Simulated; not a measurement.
# SrCo2As2 (I4/mmm): equation of state, part 2 of 4

How stiff is SrCo2As2 (I4/mmm)? Energies and pressures are computed at volumes on both sides of the relaxed cell and fitted.

DFT LDA, scalar-relativistic, plane waves, PAW. Earlier steps stand in the parts before.

**3. Scaling the volume by 1.020**

input.yaml reads:

```yaml
crystal:
  lattice:
    - [-1.9219648718, 1.9219648718, 5.8221567525]
    - [1.9219648718, -1.9219648718, 5.8221567525]
    - [1.9219648718, 1.9219648718, -5.8221567525]
  atoms:
    - { symbol: Sr, position: [0.0, 0.0, 0.0] }
    - { symbol: Co, position: [0.75, 0.25, 0.5], spin: 0.31 }
    - { symbol: Co, position: [0.25, 0.75, 0.5], spin: 0.31 }
    - { symbol: As, position: [0.356730582, 0.356730582, 0.0] }
    - { symbol: As, position: [0.643269418, 0.643269418, 0.0] }
basis:
  ecutwfc: 420
  ecutrho_ratio: 4
kpoints:
  mp_grid: { grid: [14, 14, 14] }
hamiltonian:
  xc: lda
scf:
  occupations: { method: gaussian, width: 0.05 }
output:
  forces: true
  stress: true
  eigenvalues: true
  populations: true
magnetization:
  spin_polarized: true
relax:
  f_tol: 0.01
  max_steps: 40
  cell: { stress_tol: 0.1, fix: [volume] }
```

Command:

```
$ dft run input.yaml --threads 2 --pin off --max-ram 5120MiB --backend cpu --events-out ev --progress --plain --runs-dir out
```

The log of the run:

```text
Warning: RAYON_NUM_THREADS=2 ignored (pool sized by the plan → 2); use --threads N
basis.fft_grid_basis auto: the FFT boxes are laid along the combinations [[1, 0, 1], [0, 1, 1], [0, 0, 1]] of the cell's own vectors, 3.844, 3.844 and 6.425 Å long. The dense box has 27×27×45 points. Along the cell's own vectors, as sized, it would have 45×45×45, 2.78 times as many. Of the 16 symmetry operations that the crystal satisfies within crystal.symmetry.tolerance (time reversal apart; of a slab, those that keep its plane) the dense box along the cell's own vectors carries 16, and the one as laid loses 12 of those. basis.fft_grid_basis: typed keeps the cell's own vectors: state it where this run's energies or levels are differenced outside the engine with another run's, or held beside a run that keeps those vectors.
Engine: dft, aarch64-unknown-linux-gnu
Pseudopotentials: kind: paw
Pseudopotential: Sr, paw, valence charge 10, recommended cutoff 420 eV (normal), Sr.paw
Pseudopotential: Co, paw, valence charge 17, recommended cutoff 420 eV (normal), Co.paw
Pseudopotential: As, paw, valence charge 15, recommended cutoff 420 eV (normal), As.paw
Functional definition: SPW92
  exchange = slater_x
  correlation = pw_c
Crystal: 5 atoms, lattice volume = 86.027 Å³
Basis set: ecut = 420 eV, 1671 PW (Γ), FFT grids on a1+a3, a2+a3, a3
Bands: 45, of which v1, the nominal top of the filled ones, is band 37 counted from 1 (36 counted from 0)
Symmetry: 16 space group operations
Space group: I4/mmm (ITA 139), of the structure as read, at distance tolerance 4.4e-5 Å
Magnetic group: BNS 139.531 (UNI 1191), of the structure as read, at distance tolerance 4.4e-5 Å
k-points: 244 of 2744
Non-local potential: Sr, projectors of the file, l = 0: 3, l = 1: 2, l = 2: 2
Non-local potential: Co, projectors of the file, l = 0: 3, l = 1: 2, l = 2: 3, l = 3: 1
Non-local potential: As, projectors of the file, l = 0: 2, l = 1: 2, l = 2: 3, l = 3: 1
PAW form: soft (Blöchl's): semilocal exchange-correlation on the pseudo side does not see the compensation charge
PAW frozen core: Sr, regenerated for the run's functional, and the local potential with it (the file was generated under x = pbe(κ = 0.804, μ = 0.2195149727645171), c = pbe(β = 0.06672455060314922))
PAW frozen core: Co, regenerated for the run's functional, and the local potential with it (the file was generated under x = pbe(κ = 0.804, μ = 0.2195149727645171), c = pbe(β = 0.06672455060314922))
PAW frozen core: As, regenerated for the run's functional, and the local potential with it (the file was generated under x = pbe(κ = 0.804, μ = 0.2195149727645171), c = pbe(β = 0.06672455060314922))
PAW one-centre angular grid: Sr, 110 points (default); XC on 64 Gauss nodes
PAW one-centre angular grid: Co, 590 points (default); XC on 64 Gauss nodes
PAW one-centre angular grid: As, 590 points (default); XC on 64 Gauss nodes
Initial density: superposition of atomic densities (chi_scale 0.1, normalization cell, long waves kept (reshape's long-wave potential 0.02 eV rms))
Starting moments: Σ|m| = 0.62 μB on 2 of 5 sites
Initial wavefunctions: pseudopotential atomic-orbital guess
Functional: x = slater, c = lda
SCF iter   1: F=—  HF=-23121.796527 eV  |F-HF|=—  |Δ(HF+E_count)|=         —  Δρ=8.05e-2 (↑8.05e-2 ↓6.79e-2)  dr2=1.60e1  dr2_m=3.60e-2  M=0.345 μB ∫|m|=0.453 μB  β_m=0.30  ethr=3.10e-3  ⟨swp⟩=7.7  Hψ=95013  notcnv=0  defer=27
Mixer restart at iter 1: flushing history
preconditioner: auto → Kerker (q_TF=auto, 2.661 Å⁻¹)  [metal: Δε(μ)=0.003 eV  Ē_g=9.069 eV  σ=0.050 eV  W_gap=0.03  n_scr=32 (ndim 8)  ℏωp=24.0 eV  f_vac=0.000  D(μ)=3.23/eV (n_scr^D=32)]
spin=Collinear: Kerker preconditioning applied to the charge; magnetization (m = ρ↑ − ρ↓) channel mixes plain (no charge-response kernel on spin).
SCF iter   2: F=—  HF=-23117.419975 eV  |F-HF|=—  |Δ(HF+E_count)|=    4.38e0  Δρ=1.50e-2 (↑1.36e-2 ↓1.50e-2)  dr2=1.15e0  dr2_m=1.31e-2  M=0.373 μB ∫|m|=0.452 μB  β_m=0.30  ethr=3.10e-3  ⟨swp⟩=3.0  Hψ=48641  notcnv=0  defer=1429
SCF iter   3: F=—  HF=-23118.286445 eV  |F-HF|=—  |Δ(HF+E_count)|=   8.66e-1  Δρ=1.41e-2 (↑1.12e-2 ↓1.41e-2)  dr2=5.34e-1  dr2_m=6.74e-3  M=0.419 μB ∫|m|=0.473 μB  β_m=0.63  ethr=1.56e-3  ⟨swp⟩=2.2  Hψ=28353  notcnv=0  defer=1325
SCF iter   4: F=—  HF=-23120.328152 eV  |F-HF|=—  |Δ(HF+E_count)|=    2.04e0  Δρ=2.14e-2 (↑2.14e-2 ↓1.67e-2)  dr2=1.21e0  dr2_m=6.70e-3  M=0.523 μB ∫|m|=0.552 μB  β_m=0.82  ethr=7.21e-4  ⟨swp⟩=3.0  Hψ=32889  notcnv=0  defer=1323
SCF iter   5: F=—  HF=-23120.690922 eV  |F-HF|=—  |Δ(HF+E_count)|=   3.63e-1  Δρ=6.80e-3 (↑5.41e-3 ↓6.80e-3)  dr2=6.55e-2  dr2_m=1.56e-3  M=0.583 μB ∫|m|=0.625 μB  β_m=0.81  ethr=7.21e-4  ⟨swp⟩=3.0  Hψ=48831  notcnv=0  defer=1333
SCF iter   6: F=—  HF=-23120.685916 eV  |F-HF|=—  |Δ(HF+E_count)|=         —  Δρ=3.22e-3 (↑3.22e-3 ↓2.36e-3)  dr2=2.75e-2  dr2_m=4.31e-3  M=0.616 μB ∫|m|=0.663 μB  β_m=0.81  ethr=8.85e-5  ⟨swp⟩=2.0  Hψ=40690  notcnv=0  defer=1353
Mixer restart at iter 6: flushing history
SCF iter   7: F=—  HF=-23120.684766 eV  |F-HF|=—  |Δ(HF+E_count)|=   1.15e-3  Δρ=2.15e-3 (↑1.39e-3 ↓2.15e-3)  dr2=8.94e-3  dr2_m=1.65e-4  M=0.614 μB ∫|m|=0.665 μB  β_m=0.82  ethr=3.71e-5  ⟨swp⟩=2.0  Hψ=38663  notcnv=0  defer=1353
SCF iter   8: F=—  HF=-23120.684420 eV  |F-HF|=—  |Δ(HF+E_count)|=   3.46e-4  Δρ=2.36e-3 (↑2.36e-3 ↓1.46e-3)  dr2=1.30e-2  dr2_m=1.73e-4  M=0.622 μB ∫|m|=0.675 μB  β_m=0.66  ethr=1.21e-5  ⟨swp⟩=2.0  Hψ=42666  notcnv=0  defer=1353
SCF iter   9: F=—  HF=-23120.681774 eV  |F-HF|=—  |Δ(HF+E_count)|=   2.65e-3  Δρ=1.21e-3 (↑1.21e-3 ↓5.97e-4)  dr2=1.69e-3  dr2_m=9.83e-5  M=0.612 μB ∫|m|=0.667 μB  β_m=0.61  ethr=1.21e-5  ⟨swp⟩=2.0  Hψ=31726  notcnv=0  defer=1364
SCF iter  10: F=—  HF=-23120.681947 eV  |F-HF|=—  |Δ(HF+E_count)|=   1.73e-4  Δρ=7.58e-4 (↑7.58e-4 ↓2.41e-4)  dr2=5.94e-4  dr2_m=6.83e-5  M=0.610 μB ∫|m|=0.666 μB  β_m=0.81  ethr=2.28e-6  ⟨swp⟩=2.2  Hψ=28629  notcnv=0  defer=1361
SCF iter  11: F=—  HF=-23120.682047 eV  |F-HF|=—  |Δ(HF+E_count)|=   9.99e-5  Δρ=7.47e-5 (↑6.51e-5 ↓7.47e-5)  dr2=1.75e-5  dr2_m=6.60e-8  M=0.608 μB ∫|m|=0.662 μB  β_m=0.77  ethr=8.02e-7  ⟨swp⟩=2.0  Hψ=28334  notcnv=0  defer=1347
SCF iter  12: F=—  HF=-23120.682052 eV  |F-HF|=—  |Δ(HF+E_count)|=   5.18e-6  Δρ=1.61e-4 (↑1.61e-4 ↓1.23e-4)  dr2=5.29e-5  dr2_m=3.59e-7  M=0.608 μB ∫|m|=0.663 μB  β_m=0.77  ethr=2.37e-8  ⟨swp⟩=2.0  Hψ=40603  notcnv=0  defer=1338
SCF iter  13: F=—  HF=-23120.682053 eV  |F-HF|=—  |Δ(HF+E_count)|=   7.52e-7  Δρ=1.83e-5 (↑6.74e-6 ↓1.83e-5)  dr2=6.04e-7  dr2_m=4.18e-8  M=0.607 μB ∫|m|=0.662 μB  β_m=0.88  ethr=2.37e-8  ⟨swp⟩=2.0  Hψ=28105  notcnv=0  defer=1348
SCF iter  14: F=—  HF=-23120.682053 eV  |F-HF|=—  |Δ(HF+E_count)|=  4.40e-10  Δρ=1.32e-5 (↑1.32e-5 ↓5.69e-6)  dr2=3.24e-7  dr2_m=1.26e-8  M=0.607 μB ∫|m|=0.662 μB  β_m=0.90  ethr=8.17e-10  ⟨swp⟩=2.1  Hψ=32928  notcnv=0  defer=1347
SCF iter  15: F=—  HF=-23120.682053 eV  |F-HF|=—  |Δ(HF+E_count)|=   1.56e-8  Δρ=3.10e-6 (↑3.10e-6 ↓2.02e-6)  dr2=1.82e-8  dr2_m=2.66e-10  M=0.607 μB ∫|m|=0.662 μB  β_m=0.95  ethr=4.38e-10  ⟨swp⟩=2.0  Hψ=25703  notcnv=0  defer=1347
SCF iter  16: F=-23120.682053 eV  HF=-23120.682053 eV  |F-HF|=4.75e-9  |Δ(HF+E_count)|=  4.55e-10  Δρ=1.31e-6 (↑1.31e-6 ↓9.81e-7)  dr2=5.12e-9  dr2_m=2.57e-11  M=0.607 μB ∫|m|=0.662 μB  ethr=2.45e-11  ⟨swp⟩=9.2  Hψ=87035  notcnv=0
SCF 1 converged in 16 iterations: F = -23120.682053 eV  dr2 = 5.12e-9
relax step   1: F+E_penalty+E_count = -23120.68205267 eV  Δ(F+E_penalty+E_count) = +0.000e0 eV  max|allowed force component| = 2.139e-1 eV/Å  Δτ_max = 0.0000 Å  P = -2.327 GPa  Ω = 86.027 Å³  fix = [volume]  reactions: volume -2.327 GPa  (16 SCF iters, dr2 threshold 1.00e-7 eV, accepted)
[... 17 lines left out ...]
relax step   2: F+E_penalty+E_count = -23120.68519530 eV  Δ(F+E_penalty+E_count) = -3.143e-3 eV  max|allowed force component| = 6.627e-2 eV/Å  Δτ_max = 0.0106 Å  P = -1.881 GPa  Ω = 86.027 Å³  fix = [volume]  reactions: volume -1.881 GPa  (9 SCF iters, dr2 threshold 5.00e-7 eV, accepted)
[... 12 lines left out ...]
relax step   3: F+E_penalty+E_count = -23120.68553006 eV  Δ(F+E_penalty+E_count) = -3.348e-4 eV  max|allowed force component| = 1.691e-3 eV/Å  Δτ_max = 0.0048 Å  P = -1.672 GPa  Ω = 86.027 Å³  fix = [volume]  reactions: volume -1.672 GPa  (8 SCF iters, dr2 threshold 2.75e-7 eV, accepted)
[... 14 lines left out ...]
relax step   4: F+E_penalty+E_count = -23120.68553951 eV  Δ(F+E_penalty+E_count) = -9.453e-6 eV  max|allowed force component| = 1.857e-3 eV/Å  Δτ_max = 0.0000 Å  P = -1.672 GPa  Ω = 86.027 Å³  fix = [volume]  reactions: volume -1.672 GPa  stress off target by 1.03e-2 GPa on what of the cell is left free  SCF on the basis re-selected at this cell (its energy is not comparable with the rows above)  (8 SCF iters)
basis re-selected at this cell: Δ(F+E_penalty+E_count) = -9.453e-6 eV, ΔP = -0.000 GPa vs the last step (what re-selecting the basis moved, of the pressure what is left beyond the Pulay correction that the steps carried, after the strain that the cell walked since its last selection, with what the two solves' SCF thresholds leave and, on support functions, any second-order correction that the steps lacked; it is no measure of the basis error at this ecutwfc). This SCF's stress stands 1.03e-2 GPa from its target on what of the cell is left free (relax.cell.stress_tol is 1.00e-1 GPa) and its largest allowed force component is 1.86e-3 eV/Å (relax.f_tol is 1.00e-2 eV/Å): within both
an SCF from antiferromagnetic starting moments (0.00, -0.31, 0.31, 0.00, 0.00 Bohr magnetons, atom by atom) was not made, so that it is not known whether that order lies lower: the deck asks for what bars it, or types moments that do (magnetization.spin_polarized, in the input reference, names some of the keys), or the run goes by scf.lower_state_search: light, the default, which as a rule tries one only behind a close that has lost an order of both signs, or on which an open d or half-filled 4f shell of a PAW file has lost a moment that was set nearer to Hund's than to what is left; or, under a Hubbard U, one that names an f shell that the input leaves bare beside given moments, or a larger moment for a shell of low spin that is given one. standard, with a start from the atoms, tries one behind each close (in a relaxation, ahead of its steps or at their end). To set out from that order, type those moments (crystal.atoms[].spin; where shells were raised to Hund's moment, beside crystal.symmetry.detect: false) under scf.lower_state_search: light. The bands of the close that named these starting moments, or of the one ahead of a search that led to it (under cold or Methfessel-Paxton smearing those of the Gaussian ahead of it) read a cost of +25.82 meV for the turn to them, carried on from a small turn (+25.82 by the pairs of d shells alone)
SCF converged after 8 iterations
Magnetization: 0.6224 μB (37.3112 up, 36.6888 down)
Absolute magnetization: 0.6768 μB (∫|ρ↑−ρ↓|, with the PAW one-centre terms)
Spin contamination: 0.0094 ħ² per cell (⟨S²⟩ above its minimum at these occupations)
Per-site moments (μB) at R_I (Å): [(0.007823180574385245, 1.318550003809926), (0.3027897379419718, 0.9405002044837689), (0.30278973794197167, 0.9405002044837689), (-0.0009354618943043521, 0.9405002044837696), (-0.000935461894304669, 0.9405002044837689)]
Free energy (F): -23120.685540 eV
Harris-Foulkes:  -23120.685540 eV  (|F-HF|=4.37e-11)
Internal energy: -23120.680708 eV  (E = F + TS)
E sigma→0 (E₀):  -23120.683124 eV
Entropy (-TS):   -0.004832 eV (-0.966 meV/atom)
Fermi energy:    13.546417 eV
--- Per-component energies (eV) ---
  E_band       = -1076.223851
  E_kinetic    = 1372.644048
  E_local      = -12940.306648  (includes V_loc(G=0)·N_el)
  E_nonlocal   = -195.110472
  E_hartree    = 6002.557130
  E_xc         = -648.702732
  E_vxc        = -735.490769  (∫ρ·V_xc dr)
  E_paw        = -9018.010636  (= ΣΔE_a)
  E_vpaw       = -583.075210  (= ΣTr[D̂ρ^β])
  E_aug_tail   = 0.000109  (compensation charges beyond the density's cutoff)
  E_ewald      = -7699.032604
  E_core_change = 5.281097  (= ΣΔE_core)
  E_smearing   = -0.004832  (= −TS)
  E_closure    = 0.000000  (closes the sum)
  Σ components = -23120.685540   (vs F -23120.685540, Δ=0.00e0)
--- Forces (eV/Å), atoms counted from 1 ---
  atom   1  Sr     0.00000000     0.00000000     0.00000000
  atom   2  Co     0.00000000     0.00000000     0.00000000
  atom   3  Co     0.00000000     0.00000000     0.00000000
  atom   4  As    -0.00000000     0.00000000     0.00185663
  atom   5  As     0.00000000     0.00000000    -0.00185663
  max |Σ_I F_I| component: 6.51e-19 eV/Å
--- Stress (GPa, compression-positive) ---
       -1.676931       0.000000       0.000000
        0.000000      -1.676931       0.000000
       -0.000000      -0.000000      -1.661430
  P = ⅓ Tr σ = -1.6718 GPa (-16.718 kbar)
--- Band table (eV; the first three rows and the last of 488) ---
  k-point 0 ↑: bands = ["-80.7503", "-80.7374", "-44.5776", "-44.5776", "-44.5095", "-44.5095", "-44.3351", "-44.3201", "-22.2451", "-22.2451", "-22.2451", "-22.2451", "-22.2363", "-22.2344", "-22.2336", "-22.2302", "-22.2204", "-22.2181", "-21.7445", "-3.8978", "-3.7520", "-3.7520", "0.3475", "2.4797", "7.5144", "9.4165", "9.6448", "9.6448", "10.3085", "10.4599", "10.4599", "12.0032", "12.0065", "12.5634", "12.7520", "12.7520", "13.0619", "14.1347", "15.6996", "15.6996", "16.4114", "16.7167", "18.0542", "18.1037", "18.3493"]
[... 3 lines left out ...]
--- Relaxed structure (3 steps of the walk, 3 accepted, 1 SCFs on fresh bases) ---
  F+E_penalty+E_count = -23120.68553951 eV   max|allowed force component| = 1.857e-3 eV/Å   (the final SCF, on the basis selected at the relaxed cell)
  cell:  # Å, volume = 86.0270 Å³
    - [-1.919022179489084, 1.919022179489084, 5.84002621967563]
    - [1.919022179489084, -1.919022179489084, 5.84002621967563]
    - [1.919022179489084, 1.919022179489084, -5.84002621967563]
  atoms:
    - { symbol: Sr, position: [-4.469280585494183e-20, -4.4692805854941816e-20, -1.1742926141335059e-36] }
    - { symbol: Co, position: [0.7499999999999999, 0.25, 0.5] }
    - { symbol: Co, position: [0.25, 0.7499999999999999, 0.5] }
    - { symbol: As, position: [0.35540710236323597, 0.35540710236323597, -3.4463665239343986e-35] }
    - { symbol: As, position: [0.6445928976367641, 0.6445928976367641, -5.558024032542352e-35] }
--- Löwdin populations: 5 sites ---
  site symbol       q [e]    m [muB]
     0     Sr      8.4081     0.0016
     1     Co     16.6543     0.3002
     2     Co     16.6543     0.3002
     3     As     15.6977     0.0141
     4     As     15.6977     0.0141
  spilling = 0.011998 (of n_electrons = 74.000000)
```

Run time: 4.2 min. Hardware: 2 threads of Arm Neoverse V2, shared host; peak memory 1.4 GiB.

Step by step:

| step | energy from step 1 (meV/atom) | largest force component (eV/Å) | pressure (GPa) | volume (Å³/atom) |
| --- | --- | --- | --- | --- |
| 1 | 0.0 | 0.214 | -2.33 | 17.205 |
| 2 | -0.6 | 0.066 | -1.88 | 17.205 |
| 3 | -0.7 | 0.002 | -1.67 | 17.205 |
| 4 | -0.7 | 0.002 | -1.67 | 17.205 |

Step 1 is the start. Step 4 repeats the geometry before it on a plane-wave basis chosen anew for the final cell, which leaves the energy as it was.

Result: volume 17.205 Å³/atom, pressure -1.67 GPa, metallic, moments in the atoms' spheres Co 0.30 μB.

(Continued in part 3 of 4.)
